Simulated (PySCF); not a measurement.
# KBr (SMILES [K][Br]) at revPBE/def2-TZVPP

What is the energy change on altering one bond length of KBr at revPBE/def2-TZVPP? Input form: a Python script.

The calculation is run with PySCF 2.14.0.

4 further runs of the same task are left out: 4 set aside as unsound or not needed. Runs told in other sessions of the task aren't counted.

### 1 The structure to begin with

KBr: 2 atoms, total charge 0, spin state singlet. SMILES: `[K][Br]`. Geometry: relaxed at PBE0-D4/def2-TZVP.

Bond lengths: K1–Br2 2.848 Å.

### 2 The energy at revPBE/def2-TZVPP

Contents of calc.py:

```python
# [K][Br]
from pyscf import gto, dft

mol = gto.Mole()
mol.atom = 'K 1.227000 -0.459700 0.613400; Br -1.197500 0.399500 -0.609300'
mol.charge = 0
mol.basis = 'def2-tzvpp'
mol.max_memory = 1860
mol.verbose = 4
mol.build()

mf = dft.RKS(mol)
mf.xc = 'revpbe'
mf.conv_tol = 1e-10
mf.grids.level = 5
mf.kernel()
if not mf.converged:
    mf = mf.newton().run(mf.mo_coeff, mf.mo_occ)

energy = mf.e_tot
print(f'total energy: {energy:.8f} hartree')
```

Command:

```
$ OMP_NUM_THREADS=1 python calc.py
```

What it wrote:

```text
PySCF version 2.14.0

[INPUT] num. atoms = 2
[INPUT] num. electrons = 54
[INPUT] charge = 0
[INPUT] spin (= nelec alpha-beta = 2S) = 0
[INPUT] symmetry False subgroup None
[INPUT] Mole.unit = angstrom
[INPUT] Symbol           X                Y                Z      unit          X                Y                Z       unit  Magmom
[INPUT]  1 K      1.227000000000  -0.459700000000   0.613400000000 AA    2.318693954841  -0.868707099463   1.159158004808 Bohr   0.0
[INPUT]  2 Br    -1.197500000000   0.399500000000  -0.609300000000 AA   -2.262947034167   0.754945586764  -1.151410127697 Bohr   0.0

nuclear repulsion = 123.558984086034
number of shells = 29
number of NR pGTOs = 168
number of NR cGTOs = 81
basis = def2-tzvpp
ecp = {}

******** <class 'pyscf.dft.rks.RKS'> ********
method = RKS
initial guess = minao
damping factor = 0
level_shift factor = 0
DIIS = <class 'pyscf.scf.diis.CDIIS'>
diis_start_cycle = 1
diis_space = 8
diis_damp = 0
SCF conv_tol = 1e-10
SCF conv_tol_grad = None
SCF max_cycles = 50
direct_scf = True
direct_scf_tol = 1e-13
XC library pyscf.dft.libxc version 7.0.0
    S. Lehtola, C. Steigemann, M. J.T. Oliveira, and M. A.L. Marques.,  SoftwareX 7, 1–5 (2018)
XC functionals = revpbe
    Y. Zhang and W. Yang.,  Phys. Rev. Lett. 80, 890 (1998)
    J. P. Perdew, K. Burke, and M. Ernzerhof.,  Phys. Rev. Lett. 77, 3865 (1996)
    J. P. Perdew, K. Burke, and M. Ernzerhof.,  Phys. Rev. Lett. 78, 1396 (1997)
radial grids:
    Treutler-Ahlrichs [JCP 102, 346 (1995); DOI:10.1063/1.469408] (M4) radial grids

becke partition: Becke, JCP 88, 2547 (1988); DOI:10.1063/1.454033
pruning grids: <function nwchem_prune>
grids dens level: 5
symmetrized grids: False
atomic radii adjust function: <function treutler_atomic_radii_adjust>
small_rho_cutoff = 0
Set gradient conv threshold to 1e-05
Initial guess from minao.
tot grids = 87888
init E= -3172.67397528397
  HOMO = -0.306601076037888  LUMO = -0.0768345186317125  gap/eV = 6.25227
cycle= 1 E= -3173.79614708989  delta_E= -1.12  |g|= 0.369  |ddm|= 1.19
  HOMO = -0.0871342682233609  LUMO = -0.0681953627960388  gap/eV = 0.51535
cycle= 2 E= -3173.63228146715  delta_E= 0.164  |g|= 0.657  |ddm|= 1.78
  HOMO = -0.188998423043291  LUMO = -0.0668100416518218  gap/eV = 3.32492
cycle= 3 E= -3173.83202944107  delta_E= -0.2  |g|= 0.193  |ddm|= 1.46
  HOMO = -0.172009018990247  LUMO = -0.070464389870514  gap/eV = 2.76317
cycle= 4 E= -3173.83674103332  delta_E= -0.00471  |g|= 0.023  |ddm|= 0.145
  HOMO = -0.16684471668722  LUMO = -0.0728273566918762  gap/eV = 2.55834
cycle= 5 E= -3173.83683646622  delta_E= -9.54e-05  |g|= 0.00799  |ddm|= 0.0417
  HOMO = -0.166906758621822  LUMO = -0.073080225636339  gap/eV = 2.55315
cycle= 6 E= -3173.83684934469  delta_E= -1.29e-05  |g|= 0.00263  |ddm|= 0.00672
  HOMO = -0.167238664434782  LUMO = -0.0730715586626296  gap/eV = 2.56242
cycle= 7 E= -3173.83685198526  delta_E= -2.64e-06  |g|= 0.000404  |ddm|= 0.00421
  HOMO = -0.167294089029055  LUMO = -0.0731013553237325  gap/eV = 2.56311
cycle= 8 E= -3173.83685203053  delta_E= -4.53e-08  |g|= 8.29e-05  |ddm|= 0.000417
  HOMO = -0.167299077981645  LUMO = -0.0731010248755855  gap/eV = 2.56326
cycle= 9 E= -3173.83685203233  delta_E= -1.79e-09  |g|= 4.65e-06  |ddm|= 6.38e-05
  HOMO = -0.167298209345329  LUMO = -0.0731012316762092  gap/eV = 2.56323
cycle= 10 E= -3173.83685203233  delta_E= -3.64e-12  |g|= 1.5e-06  |ddm|= 6.72e-06
  HOMO = -0.167298362371139  LUMO = -0.0731012159422475  gap/eV = 2.56323
Extra cycle  E= -3173.83685203231  delta_E= 1.91e-11  |g|= 1.29e-06  |ddm|= 3.31e-06
converged SCF energy = -3173.83685203231
total energy: -3173.83685203 hartree
```

It took 6.6 s on 1 thread of Arm Neoverse V1, shared host; peak memory 0.38 GiB.

### 3 The distorted shape at the same level

Contents of job.py:

```python
from pyscf import gto, dft

mol = gto.M(
    atom='''
K      3.005999    -1.112276     1.505773
Br    -2.262947     0.754946    -1.151410
''',
    basis='def2-tzvpp',
    max_memory=1860,
    unit='bohr',
    verbose=3,
    spin=0,
)

mf = dft.RKS(mol)
mf.xc = 'revpbe'
mf.conv_tol = 1e-10
mf.grids.level = 5
mf.kernel()
if not mf.converged:
    mf = mf.newton().run(mf.mo_coeff, mf.mo_occ)

e_tot = mf.e_tot
print('E(%s) = %.9f' % ('REVPBE', e_tot))
```

Command:

```
$ OMP_NUM_THREADS=1 python job.py
```

What it wrote:

```text
converged SCF energy = -3173.82927721644
E(REVPBE) = -3173.829277216
```

Run time: 6.9 s. Hardware: 1 thread of Arm Neoverse V1, shared host; peak memory 0.38 GiB.

### 4 Outcome

Level: revPBE/def2-TZVPP.

| quantity | value |
| --- | --- |
| first shape: total energy | -3173.83685 Eh |
| first shape: dipole moment | 10.24 D |
| first shape: HOMO energy | -4.55 eV |
| first shape: LUMO energy | -1.99 eV |
| first shape: HOMO–LUMO gap | 2.56 eV |
| distorted shape: total energy | -3173.82928 Eh |
| distorted shape: dipole moment | 12.16 D |
| distorted shape: HOMO energy | -4.14 eV |
| distorted shape: LUMO energy | -2.30 eV |
| distorted shape: HOMO–LUMO gap | 1.84 eV |
| energy change with the K1–Br2 bond stretched from 2.848 to 3.275 Å | 0.206 eV |

**Reading.** With the K1–Br2 bond stretched from 2.848 to 3.275 Å the energy rises by 0.21 eV (19.9 kJ/mol). The first shape isn't relaxed at this level, so the change isn't measured from a minimum.
